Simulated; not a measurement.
# C₂H₃F₃Si: a few dozen steps of dynamics

What does C₂H₃F₃Si do in its first 20 fs at constant energy, with the temperature set to 500 K?

The runs use an electronic-structure code, Gaussian basis; PBE/6-31G* with D4 dispersion.

## Step 1: The relaxed structure

The geometry comes from an earlier relaxation with PBE0-D4 in a triple-zeta def2 set; it is a stationary point, not always the lowest conformer.

SMILES `C=C[Si](F)(F)F`, 9 atoms, charge 0, spin multiplicity 1.

Atoms are counted from 1 here; the program's logs count them from 0.

Bond lengths: C1–C2 1.331 Å, C1–H7 1.086 Å, C1–H8 1.086 Å, C2–Si3 1.825 Å, C2–H9 1.088 Å, Si3–F4 1.578 Å, Si3–F5 1.578 Å, Si3–F6 1.578 Å. Angles: C2–C1–H7 121.9°, C2–C1–H8 121.8°, H7–C1–H8 116.3°, C1–C2–Si3 121.9°, C1–C2–H9 119.0°, Si3–C2–H9 119.1°, C2–Si3–F4 110.6°, C2–Si3–F5 112.1°, C2–Si3–F6 112.1°, F4–Si3–F5 107.7°, F4–Si3–F6 107.7°, F5–Si3–F6 106.4°.

## Step 2: Dynamics

in.yaml reads:

```yaml
crystal:
  periodic: [false, false, false]
  atoms:
    - {symbol: C, position_ang: [0.198153, -1.493705, 0.354966]}
    - {symbol: C, position_ang: [0.386536, -0.202121, 0.613113]}
    - {symbol: Si, position_ang: [-0.262832, 1.105515, -0.481406]}
    - {symbol: F, position_ang: [-1.037508, 0.473171, -1.701856]}
    - {symbol: F, position_ang: [0.884903, 2.018163, -1.063177]}
    - {symbol: F, position_ang: [-1.258859, 2.070101, 0.271033]}
    - {symbol: H, position_ang: [0.585147, -2.270971, 1.006889]}
    - {symbol: H, position_ang: [-0.351153, -1.828490, -0.519428]}
    - {symbol: H, position_ang: [0.944113, 0.081937, 1.502667]}
basis:
  gaussian: {orbitals: "6-31G*"}
hamiltonian: {xc: {name: PBE}, dispersion: d4}
md: {timestep: 1 fs, n_steps: 20, ensemble: nve, temperature: 500, initial_velocities: maxwell_boltzmann, seed: 266}
```

The run is started by

```sh
$ dft run in.yaml --threads 4 --pin off --events-out ev --progress --plain --max-ram 10444MiB
```

Log:

```text
Functional definition: PBE
  name "PBE"
  cite "Perdew, Burke & Ernzerhof, Phys. Rev. Lett. 77, 3865 (1996) doi:10.1103/PhysRevLett.77.3865"
  parent pbe
  parameter kappa = 0.804
  parameter beta = 0.06672455060314922
  exchange = pbe_x(kappa = kappa, mu = beta*pi^2/3)
  correlation = pbe_c(beta = beta)
1044 factors; their error is unknown
mean field evaluation 1: about -18132.6074 eV, gradient 6.4e1 eV
mean field evaluation 2: about -18123.5500 eV, gradient 9.6e1 eV
mean field evaluation 4: about -18140.4109 eV, gradient 4.7e0 eV
mean field evaluation 8: about -18140.3764 eV, gradient 2.6e-1 eV
mean field evaluation 16: about -18140.3766 eV, gradient 5.6e-5 eV
mean field -18140.37659260 eV, -666.6465437893 hartree, gradient 5.6e-5 eV, S^2 0.000000; 0 other end points of the search recorded, 0 dependent functions left out
the calculation of the forces begins
reference -18140.37662618 eV, -666.6465450232 hartree; 28, 28 occupied and 72, 72 virtual orbitals, 1044 factors
md step     0: t =     0.00 fs  T =   500.0 K  F+E_penalty+E_count = -18140.57057613 eV  E_kin = 0.452410 eV  conserved = -18140.11816613 eV  (27 SCF iters)
these checks for a lower state are left out or cut short: starts, cluster_reference, orbital_swaps, neighbouring_geometries, increment
1044 factors; their error is unknown
mean field -18140.32471249 eV, -666.6446372303 hartree, gradient 2.5e-5 eV, S^2 0.000000; 0 other end points of the search recorded, 0 dependent functions left out
the calculation of the forces begins
reference -18140.32474611 eV, -666.6446384658 hartree; 28, 28 occupied and 72, 72 virtual orbitals, 1044 factors
md step     1: t =     1.00 fs  T =   444.2 K  F+E_penalty+E_count = -18140.51882293 eV  E_kin = 0.401929 eV  conserved = -18140.11689366 eV  (31 SCF iters, 3 dispersion substeps)
these checks for a lower state are left out or cut short: starts, cluster_reference, orbital_swaps, neighbouring_geometries, increment
1044 factors; their error is unknown
mean field -18140.24321991 eV, -666.6416424330 hartree, gradient 2.4e-5 eV, S^2 0.000000; 0 other end points of the search recorded, 0 dependent functions left out
the calculation of the forces begins
reference -18140.24325357 eV, -666.6416436703 hartree; 28, 28 occupied and 72, 72 virtual orbitals, 1044 factors
md step     2: t =     2.00 fs  T =   356.5 K  F+E_penalty+E_count = -18140.43740607 eV  E_kin = 0.322550 eV  conserved = -18140.11485632 eV  (31 SCF iters, 3 dispersion substeps)
these checks for a lower state are left out or cut short: starts, cluster_reference, orbital_swaps, neighbouring_geometries, increment
1044 factors; their error is unknown
mean field evaluation 32: about -18140.2492 eV, gradient 5.3e-3 eV
mean field -18140.16300880 eV, -666.6386947293 hartree, gradient 2.3e-5 eV, S^2 0.000000; 0 other end points of the search recorded, 0 dependent functions left out
the calculation of the forces begins
reference -18140.16304251 eV, -666.6386959682 hartree; 28, 28 occupied and 72, 72 virtual orbitals, 1044 factors
md step     3: t =     3.00 fs  T =   269.3 K  F+E_penalty+E_count = -18140.35722685 eV  E_kin = 0.243636 eV  conserved = -18140.11359097 eV  (31 SCF iters, 3 dispersion substeps)
these checks for a lower state are left out or cut short: starts, cluster_reference, orbital_swaps, neighbouring_geometries, increment
1044 factors; their error is unknown
mean field -18140.10457477 eV, -666.6365473182 hartree, gradient 2.3e-5 eV, S^2 0.000000; 0 other end points of the search recorded, 0 dependent functions left out
the calculation of the forces begins
reference -18140.10460851 eV, -666.6365485581 hartree; 28, 28 occupied and 72, 72 virtual orbitals, 1044 factors
md step     4: t =     4.00 fs  T =   205.1 K  F+E_penalty+E_count = -18140.29878811 eV  E_kin = 0.185605 eV  conserved = -18140.11318350 eV  (32 SCF iters, 3 dispersion substeps)
these checks for a lower state are left out or cut short: starts, cluster_reference, orbital_swaps, neighbouring_geometries, increment
1044 factors; their error is unknown
mean field -18140.07492308 eV, -666.6354576387 hartree, gradient 2.2e-5 eV, S^2 0.000000; 0 other end points of the search recorded, 0 dependent functions left out
the calculation of the forces begins
reference -18140.07495682 eV, -666.6354588789 hartree; 28, 28 occupied and 72, 72 virtual orbitals, 1044 factors
md step     5: t =     5.00 fs  T =   172.2 K  F+E_penalty+E_count = -18140.26909852 eV  E_kin = 0.155848 eV  conserved = -18140.11325087 eV  (31 SCF iters, 3 dispersion substeps)
these checks for a lower state are left out or cut short: starts, cluster_reference, orbital_swaps, neighbouring_geometries, increment
1044 factors; their error is unknown
mean field -18140.07309318 eV, -666.6353903914 hartree, gradient 2.2e-5 eV, S^2 0.000000; 0 other end points of the search recorded, 0 dependent functions left out
the calculation of the forces begins
reference -18140.07312692 eV, -666.6353916311 hartree; 28, 28 occupied and 72, 72 virtual orbitals, 1044 factors
md step     6: t =     6.00 fs  T =   169.8 K  F+E_penalty+E_count = -18140.26719402 eV  E_kin = 0.153613 eV  conserved = -18140.11358124 eV  (31 SCF iters, 3 dispersion substeps)
these checks for a lower state are left out or cut short: starts, cluster_reference, orbital_swaps, neighbouring_geometries, increment
1044 factors; their error is unknown
mean field evaluation 64: about -18140.0944 eV, gradient 2.2e-5 eV
mean field -18140.09437292 eV, -666.6361724074 hartree, gradient 2.2e-5 eV, S^2 0.000000; 0 other end points of the search recorded, 0 dependent functions left out
the calculation of the forces begins
reference -18140.09440664 eV, -666.6361736465 hartree; 28, 28 occupied and 72, 72 virtual orbitals, 1044 factors
md step     7: t =     7.00 fs  T =   192.9 K  F+E_penalty+E_count = -18140.28835143 eV  E_kin = 0.174516 eV  conserved = -18140.11383558 eV  (31 SCF iters, 3 dispersion substeps)
these checks for a lower state are left out or cut short: starts, cluster_reference, orbital_swaps, neighbouring_geometries, increment
1044 factors; their error is unknown
mean field -18140.13472126 eV, -666.6376551814 hartree, gradient 2.2e-5 eV, S^2 0.000000; 0 other end points of the search recorded, 0 dependent functions left out
the calculation of the forces begins
reference -18140.13475497 eV, -666.6376564200 hartree; 28, 28 occupied and 72, 72 virtual orbitals, 1044 factors
md step     8: t =     8.00 fs  T =   236.9 K  F+E_penalty+E_count = -18140.32851550 eV  E_kin = 0.214376 eV  conserved = -18140.11413938 eV  (32 SCF iters, 3 dispersion substeps)
these checks for a lower state are left out or cut short: starts, cluster_reference, orbital_swaps, neighbouring_geometries, increment
1044 factors; their error is unknown
mean field -18140.18806650 eV, -666.6396155827 hartree, gradient 2.2e-5 eV, S^2 0.000000; 0 other end points of the search recorded, 0 dependent functions left out
the calculation of the forces begins
reference -18140.18810019 eV, -666.6396168209 hartree; 28, 28 occupied and 72, 72 virtual orbitals, 1044 factors
md step     9: t =     9.00 fs  T =   294.4 K  F+E_penalty+E_count = -18140.38160530 eV  E_kin = 0.266419 eV  conserved = -18140.11518594 eV  (32 SCF iters, 3 dispersion substeps)
these checks for a lower state are left out or cut short: starts, cluster_reference, orbital_swaps, neighbouring_geometries, increment
1044 factors; their error is unknown
mean field -18140.23776694 eV, -666.6414420401 hartree, gradient 2.2e-5 eV, S^2 0.000000; 0 other end points of the search recorded, 0 dependent functions left out
the calculation of the forces begins
reference -18140.23780062 eV, -666.6414432779 hartree; 28, 28 occupied and 72, 72 virtual orbitals, 1044 factors
md step    10: t =    10.00 fs  T =   347.6 K  F+E_penalty+E_count = -18140.43098234 eV  E_kin = 0.314506 eV  conserved = -18140.11647675 eV  (32 SCF iters, 3 dispersion substeps)
these checks for a lower state are left out or cut short: starts, cluster_reference, orbital_swaps, neighbouring_geometries, increment
1044 factors; their error is unknown
mean field -18140.26483288 eV, -666.6424366950 hartree, gradient 2.3e-5 eV, S^2 0.000000; 0 other end points of the search recorded, 0 dependent functions left out
the calculation of the forces begins
reference -18140.26486655 eV, -666.6424379327 hartree; 28, 28 occupied and 72, 72 virtual orbitals, 1044 factors
md step    11: t =    11.00 fs  T =   377.0 K  F+E_penalty+E_count = -18140.45767483 eV  E_kin = 0.341112 eV  conserved = -18140.11656252 eV  (32 SCF iters, 3 dispersion substeps)
these checks for a lower state are left out or cut short: starts, cluster_reference, orbital_swaps, neighbouring_geometries, increment
1044 factors; their error is unknown
mean field evaluation 96: about -18140.2673 eV, gradient 2.6e-1 eV
mean field -18140.26746921 eV, -666.6425335785 hartree, gradient 2.4e-5 eV, S^2 0.000000; 0 other end points of the search recorded, 0 dependent functions left out
the calculation of the forces begins
reference -18140.26750289 eV, -666.6425348162 hartree; 28, 28 occupied and 72, 72 virtual orbitals, 1044 factors
md step    12: t =    12.00 fs  T =   380.4 K  F+E_penalty+E_count = -18140.45991683 eV  E_kin = 0.344182 eV  conserved = -18140.11573479 eV  (32 SCF iters, 3 dispersion substeps)
these checks for a lower state are left out or cut short: starts, cluster_reference, orbital_swaps, neighbouring_geometries, increment
1044 factors; their error is unknown
mean field -18140.25731013 eV, -666.6421602392 hartree, gradient 2.6e-5 eV, S^2 0.000000; 0 other end points of the search recorded, 0 dependent functions left out
the calculation of the forces begins
reference -18140.25734381 eV, -666.6421614770 hartree; 28, 28 occupied and 72, 72 virtual orbitals, 1044 factors
md step    13: t =    13.00 fs  T =   369.2 K  F+E_penalty+E_count = -18140.44937664 eV  E_kin = 0.334047 eV  conserved = -18140.11533012 eV  (32 SCF iters, 3 dispersion substeps)
these checks for a lower state are left out or cut short: starts, cluster_reference, orbital_swaps, neighbouring_geometries, increment
1044 factors; their error is unknown
mean field -18140.24124606 eV, -666.6415698956 hartree, gradient 8.9e-6 eV, S^2 0.000000; 0 other end points of the search recorded, 0 dependent functions left out
the calculation of the forces begins
reference -18140.24127975 eV, -666.6415711335 hartree; 28, 28 occupied and 72, 72 virtual orbitals, 1044 factors
md step    14: t =    14.00 fs  T =   351.1 K  F+E_penalty+E_count = -18140.43297767 eV  E_kin = 0.317686 eV  conserved = -18140.11529123 eV  (33 SCF iters, 3 dispersion substeps)
these checks for a lower state are left out or cut short: starts, cluster_reference, orbital_swaps, neighbouring_geometries, increment
1044 factors; their error is unknown
mean field -18140.22066113 eV, -666.6408134134 hartree, gradient 9.1e-6 eV, S^2 0.000000; 0 other end points of the search recorded, 0 dependent functions left out
the calculation of the forces begins
reference -18140.22069481 eV, -666.6408146511 hartree; 28, 28 occupied and 72, 72 virtual orbitals, 1044 factors
md step    15: t =    15.00 fs  T =   328.3 K  F+E_penalty+E_count = -18140.41213054 eV  E_kin = 0.297085 eV  conserved = -18140.11504533 eV  (33 SCF iters, 3 dispersion substeps)
these checks for a lower state are left out or cut short: starts, cluster_reference, orbital_swaps, neighbouring_geometries, increment
1044 factors; their error is unknown
mean field evaluation 128: about -18140.1989 eV, gradient 8.9e-6 eV
mean field -18140.19891684 eV, -666.6400143254 hartree, gradient 8.9e-6 eV, S^2 0.000000; 0 other end points of the search recorded, 0 dependent functions left out
the calculation of the forces begins
reference -18140.19895050 eV, -666.6400155622 hartree; 28, 28 occupied and 72, 72 virtual orbitals, 1044 factors
md step    16: t =    16.00 fs  T =   304.4 K  F+E_penalty+E_count = -18140.39021140 eV  E_kin = 0.275456 eV  conserved = -18140.11475563 eV  (32 SCF iters, 3 dispersion substeps)
these checks for a lower state are left out or cut short: starts, cluster_reference, orbital_swaps, neighbouring_geometries, increment
1044 factors; their error is unknown
mean field -18140.18010006 eV, -666.6393228216 hartree, gradient 8.9e-6 eV, S^2 0.000000; 0 other end points of the search recorded, 0 dependent functions left out
the calculation of the forces begins
reference -18140.18013369 eV, -666.6393240572 hartree; 28, 28 occupied and 72, 72 virtual orbitals, 1044 factors
1044 factors; their error is unknown
mean field -18140.18010006 eV, -666.6393228216 hartree, gradient 1.5e-5 eV, S^2 0.000000; 1 other end points of the search recorded, 0 dependent functions left out
the calculation of the forces begins
reference -18140.18013368 eV, -666.6393240572 hartree; 28, 28 occupied and 72, 72 virtual orbitals, 1044 factors
md step    17: t =    17.00 fs  T =   283.7 K  F+E_penalty+E_count = -18140.37130543 eV  E_kin = 0.256690 eV  conserved = -18140.11461531 eV  (30 SCF iters, 3 dispersion substeps)
these checks for a lower state are left out or cut short: starts, cluster_reference, orbital_swaps, neighbouring_geometries, increment
1044 factors; their error is unknown
mean field evaluation 160: about -18140.1667 eV, gradient 1.1e-4 eV
mean field -18140.16673350 eV, -666.6388316094 hartree, gradient 8.6e-6 eV, S^2 0.000000; 0 other end points of the search recorded, 0 dependent functions left out
the calculation of the forces begins
reference -18140.16676709 eV, -666.6388328437 hartree; 28, 28 occupied and 72, 72 virtual orbitals, 1044 factors
md step    18: t =    18.00 fs  T =   269.1 K  F+E_penalty+E_count = -18140.35791683 eV  E_kin = 0.243509 eV  conserved = -18140.11440813 eV  (33 SCF iters, 3 dispersion substeps)
these checks for a lower state are left out or cut short: starts, cluster_reference, orbital_swaps, neighbouring_geometries, increment
1044 factors; their error is unknown
mean field -18140.16210180 eV, -666.6386613976 hartree, gradient 8.3e-6 eV, S^2 0.000000; 0 other end points of the search recorded, 0 dependent functions left out
the calculation of the forces begins
reference -18140.16213536 eV, -666.6386626310 hartree; 28, 28 occupied and 72, 72 virtual orbitals, 1044 factors
md step    19: t =    19.00 fs  T =   264.2 K  F+E_penalty+E_count = -18140.35330098 eV  E_kin = 0.239016 eV  conserved = -18140.11428460 eV  (33 SCF iters, 3 dispersion substeps)
these checks for a lower state are left out or cut short: starts, cluster_reference, orbital_swaps, neighbouring_geometries, increment
1044 factors; their error is unknown
mean field -18140.16732588 eV, -666.6388533792 hartree, gradient 2.6e-5 eV, S^2 0.000000; 0 other end points of the search recorded, 0 dependent functions left out
the calculation of the forces begins
reference -18140.16735944 eV, -666.6388546124 hartree; 28, 28 occupied and 72, 72 virtual orbitals, 1044 factors
1044 factors; their error is unknown
mean field evaluation 192: about -18140.1673 eV, gradient 1.8e-3 eV
mean field -18140.16732588 eV, -666.6388533792 hartree, gradient 2.9e-5 eV, S^2 0.000000; 1 other end points of the search recorded, 0 dependent functions left out
the calculation of the forces begins
reference -18140.16735944 eV, -666.6388546124 hartree; 28, 28 occupied and 72, 72 virtual orbitals, 1044 factors
md step    20: t =    20.00 fs  T =   269.3 K  F+E_penalty+E_count = -18140.35854950 eV  E_kin = 0.243623 eV  conserved = -18140.11492624 eV  (29 SCF iters, 3 dispersion substeps)
Total energy: -18140.35858305 eV, -666.6458819505 hartree
Atom 0 at     0.215267    -1.499959     0.423550 Å, force    -1.243448     0.275402    -1.495769 eV/Å
Atom 1 at     0.397070    -0.182853     0.672151 Å, force    -0.060017    -1.390128     0.066356 eV/Å
Atom 2 at    -0.259745     1.056620    -0.491938 Å, force    -0.296866     1.893654    -0.987878 eV/Å
Atom 3 at    -1.071109     0.501056    -1.814708 Å, force     0.702623     0.112368     1.320609 eV/Å
Atom 4 at     0.893520     2.067056    -1.088767 Å, force    -0.641543    -0.909905     0.370166 eV/Å
Atom 5 at    -1.242799     2.063720     0.336789 Å, force     0.259283    -0.610149    -0.445469 eV/Å
Atom 6 at     0.446648    -2.393344     0.968251 Å, force     0.703118    -0.204117     1.187711 eV/Å
Atom 7 at    -0.372233    -1.823809    -0.456813 Å, force     0.262913     0.387571    -0.172276 eV/Å
Atom 8 at     0.856426     0.080087     1.621396 Å, force     0.313938     0.445303     0.156549 eV/Å
Dipole moment:     0.139861    -0.558676     0.312403 e Å
```

It took 22 s on 4 threads of Intel Xeon Platinum 8259CL at 2.50GHz, shared host.

## Step 3: The trajectory

Step by step, with energies from the first frame:

```tsv
time (fs)	T (K)	potential (meV)	conserved (meV)	C1–C2 (Å)
0.0	500	0.0	0.00	1.331
1.0	444	51.8	1.27	1.317
2.0	356	133.2	3.31	1.306
3.0	269	213.3	4.57	1.298
4.0	205	271.8	4.98	1.296
5.0	172	301.5	4.92	1.299
6.0	170	303.4	4.58	1.307
7.0	193	282.2	4.33	1.319
8.0	237	242.1	4.03	1.334
9.0	294	189.0	2.98	1.350
10.0	348	139.6	1.69	1.365
11.0	377	112.9	1.60	1.378
12.0	380	110.7	2.43	1.388
13.0	369	121.2	2.84	1.394
14.0	351	137.6	2.88	1.397
15.0	328	158.4	3.12	1.396
16.0	304	180.4	3.41	1.392
17.0	284	199.3	3.55	1.386
18.0	269	212.7	3.76	1.377
19.0	264	217.3	3.88	1.366
20.0	269	212.0	3.24	1.353
```

Positions (Å) and forces (eV/Å) at 20.0 fs:

```xyz
9

C     0.215   -1.500    0.424   -1.243    0.275   -1.496
C     0.397   -0.183    0.672   -0.060   -1.390    0.066
Si   -0.260    1.057   -0.492   -0.297    1.894   -0.988
F    -1.071    0.501   -1.815    0.703    0.112    1.321
F     0.894    2.067   -1.089   -0.642   -0.910    0.370
F    -1.243    2.064    0.337    0.259   -0.610   -0.445
H     0.447   -2.393    0.968    0.703   -0.204    1.188
H    -0.372   -1.824   -0.457    0.263    0.388   -0.172
H     0.856    0.080    1.621    0.314    0.445    0.157
```

## Step 4: Outcome

| quantity | value |
| --- | --- |
| length | 20 steps of 1.0 fs |
| temperature, first and last frame | 500, 269 K |
| temperature, second half | mean 322 K, from 264 to 380 K |
| swing of the potential | 303 meV |
| largest change of the conserved energy | 4.98 meV |
| range of C1–C2 | 1.296 to 1.397 Å |

What this shows: The temperature starts at 500 K and ranges from 170 to 500 K; in so small a system it swings widely. The conserved energy moves by 4.98 meV, 1.6 % of the potential's swing, so the step is short enough for this stretch. C1–C2 swings most, by 0.10 Å; no bond breaks. A run of 20 fs gives no averages.
